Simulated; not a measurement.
# InP₃: a line through an energy map

How does the energy of InP₃ (R-3m, No. 166; 8 atoms in the cell) vary with amplitude of mode 4 (73 cm⁻¹), at amplitude of mode 19 (390 cm⁻¹) = −0.012 Å?

Program: an electronic-structure code. Level of theory: DFT LDA, scalar-relativistic, plane waves, PAW. These are calculated values, not measurements.

4 further runs of the same task are left out: 4 set aside as unsound or not needed.

**1. The system as given**

The structure is trigonal, space group R-3m (No. 166). The conventional cell has a = 7.381 Å, b = 7.381 Å, c = 9.714 Å, α = 90.00°, β = 90.00°, γ = 120.00°. In (site symmetry 3m) is surrounded by 6 P at 2.61 to 2.85 Å. Around P (site symmetry m) lie 2 P at 2.20 Å and 2 In at 2.61 to 2.85 Å.

As a file:

```xyz
8
Lattice="3.6904 2.1306 3.2381 -3.6904 2.1306 3.2381 0.0000 -4.2613 3.2381" Properties=species:S:1:pos:R:3 pbc="T T T"
In    0.0000    0.0000    2.6678
In    0.0000    0.0000    7.0465
P     2.0384   -1.1769    5.9235
P     0.0000    2.3538    5.9235
P    -2.0384   -1.1769    5.9235
P    -2.0384    1.1769    3.7907
P     2.0384    1.1769    3.7907
P     0.0000   -2.3538    3.7907
```

It is the result of an earlier relaxation at this level (volume 19.10 Å³/atom; gap on the mesh: none (metal)).

**2. The scan**

The energy is mapped over two normal modes frozen in (zone-centre modes of the cell shown).

The axes are (1) amplitude of mode 4 (73 cm⁻¹), largest displacement: 11 values from −0.219 Å; (2) amplitude of mode 19 (390 cm⁻¹), largest displacement: 11 values from −0.060 Å.

Nothing else is relaxed (the cell and all other modes fixed). Energies count from the relaxed high-symmetry cell. Points are written as (first, second).

The modes come from a phonon run on the reference cell, made beforehand.

Displacement patterns for an amplitude of 1 (Å):

| atom | x1 | y1 | z1 | x2 | y2 | z2 |
| --- | --- | --- | --- | --- | --- | --- |
| In1 | 1.000 | 0.000 | 0.000 | 0.000 | 0.000 | 0.000 |
| In2 | -1.000 | 0.000 | 0.000 | 0.000 | 0.000 | 0.000 |
| P3 | -0.333 | 0.228 | 0.241 | 0.500 | 0.866 | 0.000 |
| P4 | 0.062 | 0.000 | 0.000 | -1.000 | 0.000 | 0.000 |
| P5 | -0.333 | -0.228 | -0.241 | 0.500 | -0.866 | 0.000 |
| P6 | 0.333 | -0.228 | -0.241 | 0.500 | 0.866 | 0.000 |
| P7 | 0.333 | 0.228 | 0.241 | 0.500 | -0.866 | 0.000 |
| P8 | -0.062 | 0.000 | 0.000 | -1.000 | 0.000 | 0.000 |

**3. The run at (−0.219 Å, −0.012 Å)**

File input.yaml:

```yaml
crystal:
  lattice:
    - [3.690357363, 2.1306288169, 3.2380850011]
    - [-3.690357363, 2.1306288169, 3.2380850011]
    - [0.0, -4.2612576339, 3.2380850011]
  atoms:
    - { symbol: In, position: [0.2449563206, 0.3043001667, 0.2746245116] }
    - { symbol: In, position: [0.7550436794, 0.6956998333, 0.7253754884] }
    - { symbol: P, position: [0.7928243769, 0.2223151806, 0.7979167875] }
    - { symbol: P, position: [0.7936838832, 0.7941140146, 0.2415359477] }
    - { symbol: P, position: [0.2607518803, 0.7949741226, 0.789881249] }
    - { symbol: P, position: [0.2039239055, 0.7776848194, 0.2053349302] }
    - { symbol: P, position: [0.7392481197, 0.208277595, 0.2068670334] }
    - { symbol: P, position: [0.2095678344, 0.2026342678, 0.7584640523] }
basis:
  ecutwfc: 420
kpoints:
  mp_grid: { grid: [9, 9, 9] }
hamiltonian:
  xc: lda
  pseudopotentials: { kind: paw, paw: { folder: soft_1 } }
scf:
  occupations: { method: gaussian, width: 0.15 }
output:
  forces: true
  stress: true
  eigenvalues: true
```

The run is started by

```
> dft run input.yaml --threads 4 --pin off --max-ram 8192MiB --backend cpu --events-out ev --progress --plain --runs-dir out
```

Standard output, cut to the lines that bear on the results:

```text
Warning: <dir> the record states the generating functional pbe (its physics header spells it `PBE`), which answers neither for hamiltonian.xc's functional nor for the lda family's — results may be inconsistent (PPs are generated against a specific XC)
[...]
Warning: RAYON_NUM_THREADS=4 ignored (pool sized by the plan → 4); use --threads N
[...]
Pseudopotentials: kind: paw
Pseudopotential: In, paw, valence charge 13, recommended cutoff 420 eV (normal), <dir>
Pseudopotential: P, paw, valence charge 5, recommended cutoff 420 eV (normal), <dir>
Functional definition: SPW92
[...]
Crystal: 8 atoms, lattice volume = 152.762 Å³
Basis set: ecut = 420 eV, 2981 PW (Γ)
Bands: 36, of which v1, the nominal top of the filled ones, is band 28 counted from 1 (27 counted from 0)
Symmetry: 1 space group operations
Space group: P1 (ITA 1), of the structure as read, at distance tolerance 5.3e-5 Å
k-points: 365 of 729 (time reversal used)
[...]
SCF iter   1: F=—  HF=-15271.313931 eV  |F-HF|=—  |Δ(HF+E_count)|=         —  Δρ=3.35e-2  dr2=1.28e0  ethr=3.10e-3  ⟨swp⟩=10.2  Hψ=75854  notcnv=0
[...]
SCF iter   8: F=-15270.913939 eV  HF=-15270.913939 eV  |F-HF|=3.95e-8  |Δ(HF+E_count)|=   2.72e-7  Δρ=6.21e-6  dr2=6.91e-8  ethr=1.79e-10  ⟨swp⟩=12.9  Hψ=82919  notcnv=0
[...]
SCF converged after 8 iterations
Free energy (F): -15270.913939 eV
[...]
E sigma→0 (E₀):  -15270.906756 eV
Entropy (-TS):   -0.014366 eV (-1.796 meV/atom)
Fermi energy:    8.759557 eV
[...]
--- Forces (eV/Å), atoms counted from 1 ---
  atom   1  In     0.50040869    -0.08906905    -0.06585505
  atom   2  In    -0.49444569     0.08028451     0.06551117
  atom   3  P      0.06841667     0.15832452     0.01041115
  atom   4  P     -0.19677993    -0.02128905     0.01139050
  atom   5  P      0.04582354    -0.24831983    -0.05290586
  atom   6  P      0.12551823     0.19033531    -0.00781845
  atom   7  P      0.16854245    -0.10547089     0.04700375
  atom   8  P     -0.21748308     0.03520345    -0.00773744
[...]
--- Stress (GPa, compression-positive) ---
        0.299150      -1.511351      -0.824614
       -1.511351      -0.159844       0.227626
       -0.824614       0.227626      -0.122485
  P = ⅓ Tr σ = 0.0056 GPa (0.056 kbar)
--- Band table (eV; the first three rows and the last of 365) ---
[...]
```

It took 58 s on 4 threads of Arm Neoverse V1, shared host; peak memory 1.5 GiB.

Energy on the map's scale: 128 meV.

**4. Point (−0.175 Å, −0.012 Å)**

File input.yaml:

```yaml
crystal:
  lattice:
    - [3.690357363, 2.1306288169, 3.2380850011]
    - [-3.690357363, 2.1306288169, 3.2380850011]
    - [0.0, -4.2612576339, 3.2380850011]
  atoms:
    - { symbol: In, position: [0.2508904564, 0.2983655333, 0.2746250092] }
    - { symbol: In, position: [0.7491095436, 0.7016344667, 0.7253749908] }
    - { symbol: P, position: [0.7927141442, 0.2261590117, 0.7974384162] }
    - { symbol: P, position: [0.7940520928, 0.7937458544, 0.2415356254] }
    - { symbol: P, position: [0.2569083715, 0.7950842843, 0.7903596419] }
    - { symbol: P, position: [0.2040341382, 0.7738409883, 0.2058133014] }
    - { symbol: P, position: [0.7430916285, 0.2081674333, 0.2063886405] }
    - { symbol: P, position: [0.2091996248, 0.203002428, 0.7584643746] }
basis:
  ecutwfc: 420
kpoints:
  mp_grid: { grid: [9, 9, 9] }
hamiltonian:
  xc: lda
  pseudopotentials: { kind: paw, paw: { folder: soft_1 } }
scf:
  occupations: { method: gaussian, width: 0.15 }
output:
  forces: true
  stress: true
  eigenvalues: true
```

The run is started by

```
> dft run input.yaml --threads 4 --pin off --max-ram 8192MiB --backend cpu --events-out ev --progress --plain --runs-dir out
```

Standard output, cut to the lines that bear on the results:

```text
[...]
SCF converged after 8 iterations
Free energy (F): -15270.957590 eV
[...]
E sigma→0 (E₀):  -15270.950373 eV
Entropy (-TS):   -0.014434 eV (-1.804 meV/atom)
Fermi energy:    8.757230 eV
[...]
--- Forces (eV/Å), atoms counted from 1 ---
  atom   1  In     0.39754526    -0.05819206    -0.04321966
  atom   2  In    -0.39374209     0.05113141     0.04304315
  atom   3  P      0.07154649     0.17221091     0.00678940
  atom   4  P     -0.19971735    -0.01536854     0.00267358
  atom   5  P      0.06299171    -0.22799066    -0.04440521
  atom   6  P      0.12592873     0.18021282    -0.00545913
  atom   7  P      0.15074966    -0.12869946     0.04027796
  atom   8  P     -0.21530179     0.02669482     0.00029962
[...]
--- Stress (GPa, compression-positive) ---
        0.205780      -1.221399      -0.667867
       -1.221399      -0.090497       0.147649
       -0.667867       0.147649      -0.060305
  P = ⅓ Tr σ = 0.0183 GPa (0.183 kbar)
--- Band table (eV; the first three rows and the last of 365) ---
[...]
```

Run time: 58 s. Hardware: 4 threads of Arm Neoverse V1, shared host; peak memory 1.5 GiB.

On the map this point reads 85 meV.

**5. Changing settings: xc revpbe, ecutwfc left out**

Edit input.yaml of step 4 so:

```diff
@@ -14,4 +14,2 @@
     - { symbol: P, position: [0.2091996248, 0.203002428, 0.7584643746] }
-basis:
-  ecutwfc: 420
 kpoints:
@@ -19,3 +17,3 @@
 hamiltonian:
-  xc: lda
+  xc: revpbe
   pseudopotentials: { kind: paw, paw: { folder: soft_1 } }
@@ -25,3 +23,3 @@
   forces: true
+  eigenvalues: true
   stress: true
-  eigenvalues: true
```

The run is started by

```
> dft run input.yaml --threads 4 --pin off --max-ram 8192MiB --backend cpu --events-out ev --progress --plain --runs-dir out
```

Standard output, cut to the lines that bear on the results:

```text
Warning: RAYON_NUM_THREADS=4 ignored (pool sized by the plan → 4); use --threads N
[...]
[... 3 set-up lines as earlier in the session ...]
Functional definition: revPBE
[...]
Crystal: 8 atoms, lattice volume = 152.762 Å³
Basis set: ecut = 420 eV, 2981 PW (Γ), exchange–correlation on 72×72×72 points (8 copies of the dense FFT grid, shifted against one another)
Bands: 36, of which v1, the nominal top of the filled ones, is band 28 counted from 1 (27 counted from 0)
[... 2 set-up lines as earlier in the session ...]
k-points: 365 of 729 (time reversal used)
[...]
SCF iter   1: F=—  HF=-15756.296709 eV  |F-HF|=—  |Δ(HF+E_count)|=         —  Δρ=3.65e-2  dr2=1.43e0  ethr=3.10e-3  ⟨swp⟩=10.0  Hψ=76138  notcnv=0
[...]
SCF converged after 9 iterations
Free energy (F): -15756.085766 eV
[...]
E sigma→0 (E₀):  -15756.080326 eV
Entropy (-TS):   -0.010880 eV (-1.360 meV/atom)
Fermi energy:    9.103533 eV
[...]
--- Forces (eV/Å), atoms counted from 1 ---
  atom   1  In     0.42282279    -0.06185336    -0.05580236
  atom   2  In    -0.41851969     0.05439770     0.05562075
  atom   3  P      0.07945576     0.18020617    -0.10080122
  atom   4  P     -0.22878902    -0.04569110    -0.08338417
  atom   5  P      0.11853596    -0.21118414    -0.11250904
  atom   6  P      0.13534962     0.20280169     0.10257164
  atom   7  P      0.11321034    -0.17620624     0.10841498
  atom   8  P     -0.22206591     0.05753015     0.08588936
[...]
--- Stress (GPa, compression-positive) ---
        7.142245      -1.343892      -0.730421
       -1.343892       6.829758       0.167007
       -0.730422       0.167007       6.161248
  P = ⅓ Tr σ = 6.7111 GPa (67.111 kbar)
--- Band table (eV; the first three rows and the last of 365) ---
[...]
```

Wall time 61 s (4 threads of Arm Neoverse V1, shared host); peak memory 1.5 GiB.

| run | ending | energy change | pressure (GPa) | gap (eV) | force (eV/Å) | cycles | time |
| --- | --- | --- | --- | --- | --- | --- | --- |
| step 4 | converged | - | 0.0 | 0.00 | 0.40 | 8 | 58 s |
| variant | converged | not comparable | 6.7 | 0.00 | 0.43 | 9 | 61 s |

After a change of functional the difference of the totals has no physical meaning; the pressure goes from 0.0 to 6.7 GPa and the largest force goes from 0.40 to 0.43 eV/Å. At this fixed cell a higher pressure means that this functional prefers a larger volume than the reference.

**6. Grid point (−0.131 Å, −0.012 Å)**

File input.yaml:

```yaml
crystal:
  lattice:
    - [3.690357363, 2.1306288169, 3.2380850011]
    - [-3.690357363, 2.1306288169, 3.2380850011]
    - [0.0, -4.2612576339, 3.2380850011]
  atoms:
    - { symbol: In, position: [0.2568245922, 0.2924308998, 0.2746255068] }
    - { symbol: In, position: [0.7431754078, 0.7075691002, 0.7253744932] }
    - { symbol: P, position: [0.7926039115, 0.2300028428, 0.7969600449] }
    - { symbol: P, position: [0.7944203024, 0.7933776942, 0.2415353031] }
    - { symbol: P, position: [0.2530648627, 0.795194446, 0.7908380348] }
    - { symbol: P, position: [0.2041443709, 0.7699971572, 0.2062916727] }
    - { symbol: P, position: [0.7469351373, 0.2080572716, 0.2059102476] }
    - { symbol: P, position: [0.2088314152, 0.2033705882, 0.7584646969] }
basis:
  ecutwfc: 420
kpoints:
  mp_grid: { grid: [9, 9, 9] }
hamiltonian:
  xc: lda
  pseudopotentials: { kind: paw, paw: { folder: soft_1 } }
scf:
  occupations: { method: gaussian, width: 0.15 }
output:
  forces: true
  stress: true
  eigenvalues: true
```

The run is started by

```
> dft run input.yaml --threads 4 --pin off --max-ram 8192MiB --backend cpu --events-out ev --progress --plain --runs-dir out
```

Standard output, cut to the lines that bear on the results:

```text
[...]
SCF converged after 8 iterations
Free energy (F): -15270.991401 eV
[...]
E sigma→0 (E₀):  -15270.984157 eV
Entropy (-TS):   -0.014489 eV (-1.811 meV/atom)
Fermi energy:    8.755322 eV
[...]
--- Forces (eV/Å), atoms counted from 1 ---
  atom   1  In     0.29644005    -0.03361235    -0.02556335
  atom   2  In    -0.29430760     0.02829725     0.02548871
  atom   3  P      0.07595703     0.18168086     0.00242279
  atom   4  P     -0.20228742    -0.01080906    -0.00429542
  atom   5  P      0.07798348    -0.21050330    -0.03616319
  atom   6  P      0.12471224     0.17386130    -0.00197638
  atom   7  P      0.13483758    -0.14833386     0.03353107
  atom   8  P     -0.21333499     0.01941855     0.00655555
[...]
--- Stress (GPa, compression-positive) ---
        0.132901      -0.923372      -0.505706
       -0.923372      -0.034887       0.083927
       -0.505706       0.083927      -0.010497
  P = ⅓ Tr σ = 0.0292 GPa (0.292 kbar)
--- Band table (eV; the first three rows and the last of 365) ---
[...]
```

Run time: 58 s. Hardware: 4 threads of Arm Neoverse V1, shared host; peak memory 1.5 GiB.

Energy on the map's scale: 51 meV.

**7. The run at (−0.088 Å, −0.012 Å)**

File input.yaml:

```yaml
crystal:
  lattice:
    - [3.690357363, 2.1306288169, 3.2380850011]
    - [-3.690357363, 2.1306288169, 3.2380850011]
    - [0.0, -4.2612576339, 3.2380850011]
  atoms:
    - { symbol: In, position: [0.262758728, 0.2864962664, 0.2746260044] }
    - { symbol: In, position: [0.737241272, 0.7135037336, 0.7253739956] }
    - { symbol: P, position: [0.7924936789, 0.233846674, 0.7964816736] }
    - { symbol: P, position: [0.794788512, 0.7930095339, 0.2415349808] }
    - { symbol: P, position: [0.2492213538, 0.7953046077, 0.7913164277] }
    - { symbol: P, position: [0.2042546035, 0.766153326, 0.206770044] }
    - { symbol: P, position: [0.7507786462, 0.2079471099, 0.2054318547] }
    - { symbol: P, position: [0.2084632057, 0.2037387485, 0.7584650192] }
basis:
  ecutwfc: 420
kpoints:
  mp_grid: { grid: [9, 9, 9] }
hamiltonian:
  xc: lda
  pseudopotentials: { kind: paw, paw: { folder: soft_1 } }
scf:
  occupations: { method: gaussian, width: 0.15 }
output:
  forces: true
  stress: true
  eigenvalues: true
```

The run is started by

```
> dft run input.yaml --threads 4 --pin off --max-ram 8192MiB --backend cpu --events-out ev --progress --plain --runs-dir out
```

Standard output, cut to the lines that bear on the results:

```text
Warning: <dir> the record states the generating functional pbe (its physics header spells it `PBE`), which answers neither for hamiltonian.xc's functional nor for the lda family's — results may be inconsistent (PPs are generated against a specific XC)
[...]
Warning: RAYON_NUM_THREADS=4 ignored (pool sized by the plan → 4); use --threads N
[...]
[... 4 set-up lines as earlier in the session ...]
[...]
Crystal: 8 atoms, lattice volume = 152.762 Å³
Basis set: ecut = 420 eV, 2981 PW (Γ)
Bands: 36, of which v1, the nominal top of the filled ones, is band 28 counted from 1 (27 counted from 0)
[... 2 set-up lines as earlier in the session ...]
k-points: 365 of 729 (time reversal used)
[...]
SCF iter   1: F=—  HF=-15271.410352 eV  |F-HF|=—  |Δ(HF+E_count)|=         —  Δρ=3.36e-2  dr2=1.27e0  ethr=3.10e-3  ⟨swp⟩=10.2  Hψ=76024  notcnv=0
[...]
SCF iter   8: F=-15271.015476 eV  HF=-15271.015476 eV  |F-HF|=3.06e-8  |Δ(HF+E_count)|=   2.15e-7  Δρ=5.77e-6  dr2=5.96e-8  ethr=1.79e-10  ⟨swp⟩=12.9  Hψ=83324  notcnv=0
[...]
SCF converged after 8 iterations
Free energy (F): -15271.015476 eV
[...]
E sigma→0 (E₀):  -15271.008212 eV
Entropy (-TS):   -0.014529 eV (-1.816 meV/atom)
Fermi energy:    8.753897 eV
[...]
--- Forces (eV/Å), atoms counted from 1 ---
  atom   1  In     0.19673824    -0.01560221    -0.01293095
  atom   2  In    -0.19579293     0.01204931     0.01290866
  atom   3  P      0.08176047     0.18674784    -0.00258033
  atom   4  P     -0.20451660    -0.00782537    -0.00944428
  atom   5  P      0.09082919    -0.19603211    -0.02829121
  atom   6  P      0.12175882     0.17122314     0.00251651
  atom   7  P      0.12076754    -0.16418093     0.02685616
  atom   8  P     -0.21154451     0.01361977     0.01096526
[...]
--- Stress (GPa, compression-positive) ---
        0.080752      -0.619112      -0.339435
       -0.619112       0.005792       0.037588
       -0.339435       0.037588       0.025890
  P = ⅓ Tr σ = 0.0375 GPa (0.375 kbar)
--- Band table (eV; the first three rows and the last of 365) ---
[...]
```

Run time: 60 s. Hardware: 4 threads of Arm Neoverse V1, shared host; peak memory 1.5 GiB.

Energy on the map's scale: 27 meV.

**8. The run at (−0.044 Å, −0.012 Å)**

File input.yaml:

```yaml
crystal:
  lattice:
    - [3.690357363, 2.1306288169, 3.2380850011]
    - [-3.690357363, 2.1306288169, 3.2380850011]
    - [0.0, -4.2612576339, 3.2380850011]
  atoms:
    - { symbol: In, position: [0.2686928638, 0.280561633, 0.274626502] }
    - { symbol: In, position: [0.7313071362, 0.719438367, 0.725373498] }
    - { symbol: P, position: [0.7923834462, 0.2376905051, 0.7960033024] }
    - { symbol: P, position: [0.7951567215, 0.7926413737, 0.2415346585] }
    - { symbol: P, position: [0.245377845, 0.7954147694, 0.7917948206] }
    - { symbol: P, position: [0.2043648362, 0.7623094949, 0.2072484152] }
    - { symbol: P, position: [0.754622155, 0.2078369482, 0.2049534618] }
    - { symbol: P, position: [0.2080949961, 0.2041069087, 0.7584653415] }
basis:
  ecutwfc: 420
kpoints:
  mp_grid: { grid: [9, 9, 9] }
hamiltonian:
  xc: lda
  pseudopotentials: { kind: paw, paw: { folder: soft_1 } }
scf:
  occupations: { method: gaussian, width: 0.15 }
output:
  forces: true
  stress: true
  eigenvalues: true
```

The run is started by

```
> dft run input.yaml --threads 4 --pin off --max-ram 8192MiB --backend cpu --events-out ev --progress --plain --runs-dir out
```

Standard output, cut to the lines that bear on the results:

```text
[...]
SCF converged after 8 iterations
Free energy (F): -15271.029891 eV
[...]
E sigma→0 (E₀):  -15271.022614 eV
Entropy (-TS):   -0.014553 eV (-1.819 meV/atom)
Fermi energy:    8.753020 eV
[...]
--- Forces (eV/Å), atoms counted from 1 ---
  atom   1  In     0.09804920    -0.00435914    -0.00535118
  atom   2  In    -0.09781338     0.00257980     0.00534831
  atom   3  P      0.08907259     0.18745063    -0.00809546
  atom   4  P     -0.20645225    -0.00655130    -0.01269932
  atom   5  P      0.10155857    -0.18474418    -0.02088076
  atom   6  P      0.11695499     0.17222036     0.00788585
  atom   7  P      0.10850085    -0.17606166     0.02032802
  atom   8  P     -0.20987050     0.00946531     0.01346440
[...]
--- Stress (GPa, compression-positive) ---
        0.049319      -0.310627      -0.170414
       -0.310627       0.030502       0.009444
       -0.170414       0.009444       0.047947
  P = ⅓ Tr σ = 0.0426 GPa (0.426 kbar)
--- Band table (eV; the first three rows and the last of 365) ---
[...]
```

It took 57 s on 4 threads of Arm Neoverse V1, shared host; peak memory 1.5 GiB.

On the map this point reads 12 meV.

**9. Variant: mp_grid.grid [6, 6, 6]**

Edit input.yaml of step 8 so:

```diff
@@ -17,3 +17,3 @@
 kpoints:
-  mp_grid: { grid: [9, 9, 9] }
+  mp_grid: { grid: [6, 6, 6] }
 hamiltonian:
@@ -25,3 +25,3 @@
   forces: true
+  eigenvalues: true
   stress: true
-  eigenvalues: true
```

The run is started by

```
> dft run input.yaml --threads 4 --pin off --max-ram 8192MiB --backend cpu --events-out ev --progress --plain --runs-dir out
```

Standard output, cut to the lines that bear on the results:

```text
Warning: <dir> the record states the generating functional pbe (its physics header spells it `PBE`), which answers neither for hamiltonian.xc's functional nor for the lda family's — results may be inconsistent (PPs are generated against a specific XC)
[...]
Warning: RAYON_NUM_THREADS=4 ignored (pool sized by the plan → 4); use --threads N
[...]
[... 4 set-up lines as earlier in the session ...]
[...]
Crystal: 8 atoms, lattice volume = 152.762 Å³
Basis set: ecut = 420 eV, 2981 PW (Γ)
Bands: 36, of which v1, the nominal top of the filled ones, is band 28 counted from 1 (27 counted from 0)
[... 2 set-up lines as earlier in the session ...]
k-points: 112 of 216 (time reversal used)
[...]
SCF iter   1: F=—  HF=-15271.429256 eV  |F-HF|=—  |Δ(HF+E_count)|=         —  Δρ=3.34e-2  dr2=1.23e0  ethr=3.10e-3  ⟨swp⟩=10.1  Hψ=23234  notcnv=0
[...]
SCF iter   8: F=-15271.044091 eV  HF=-15271.044091 eV  |F-HF|=1.57e-8  |Δ(HF+E_count)|=   2.07e-7  Δρ=4.41e-6  dr2=4.71e-8  ethr=1.79e-10  ⟨swp⟩=13.2  Hψ=24819  notcnv=0
[...]
SCF converged after 8 iterations
Free energy (F): -15271.044091 eV
[...]
E sigma→0 (E₀):  -15271.039252 eV
Entropy (-TS):   -0.009678 eV (-1.210 meV/atom)
Fermi energy:    8.723046 eV
[...]
--- Forces (eV/Å), atoms counted from 1 ---
  atom   1  In     0.09935399    -0.00429474    -0.05221853
  atom   2  In    -0.09912081     0.00262858     0.05221531
  atom   3  P      0.11425539     0.17259391    -0.03358422
  atom   4  P     -0.20397639     0.02277834    -0.03853148
  atom   5  P      0.07595756    -0.19915558    -0.04697598
  atom   6  P      0.09078699     0.18529093     0.03333215
  atom   7  P      0.13303669    -0.15989329     0.04639857
  atom   8  P     -0.21029331    -0.01994828     0.03936396
[...]
--- Stress (GPa, compression-positive) ---
        0.066398      -0.312861      -0.162222
       -0.312861       0.047608       0.009324
       -0.162222       0.009324       0.236063
  P = ⅓ Tr σ = 0.1167 GPa (1.167 kbar)
--- Band table (eV; the first three rows and the last of 112) ---
[...]
```

Wall time 17 s (4 threads of Arm Neoverse V1, shared host); peak memory 0.68 GiB.

| run | ending | energy change | pressure (GPa) | gap (eV) | force (eV/Å) | cycles | time |
| --- | --- | --- | --- | --- | --- | --- | --- |
| step 8 | converged | 0 | 0.0 | 0.00 | 0.21 | 8 | 57 s |
| variant | converged | -1.8 meV/atom | 0.1 | 0.00 | 0.22 | 8 | 17 s |

Changing the k-point mesh moves the energy by -1.8 meV/atom. Sampling errors of the energy have no fixed sign. Cost: 17 s against 57 s.

[end of part 1 of 2]
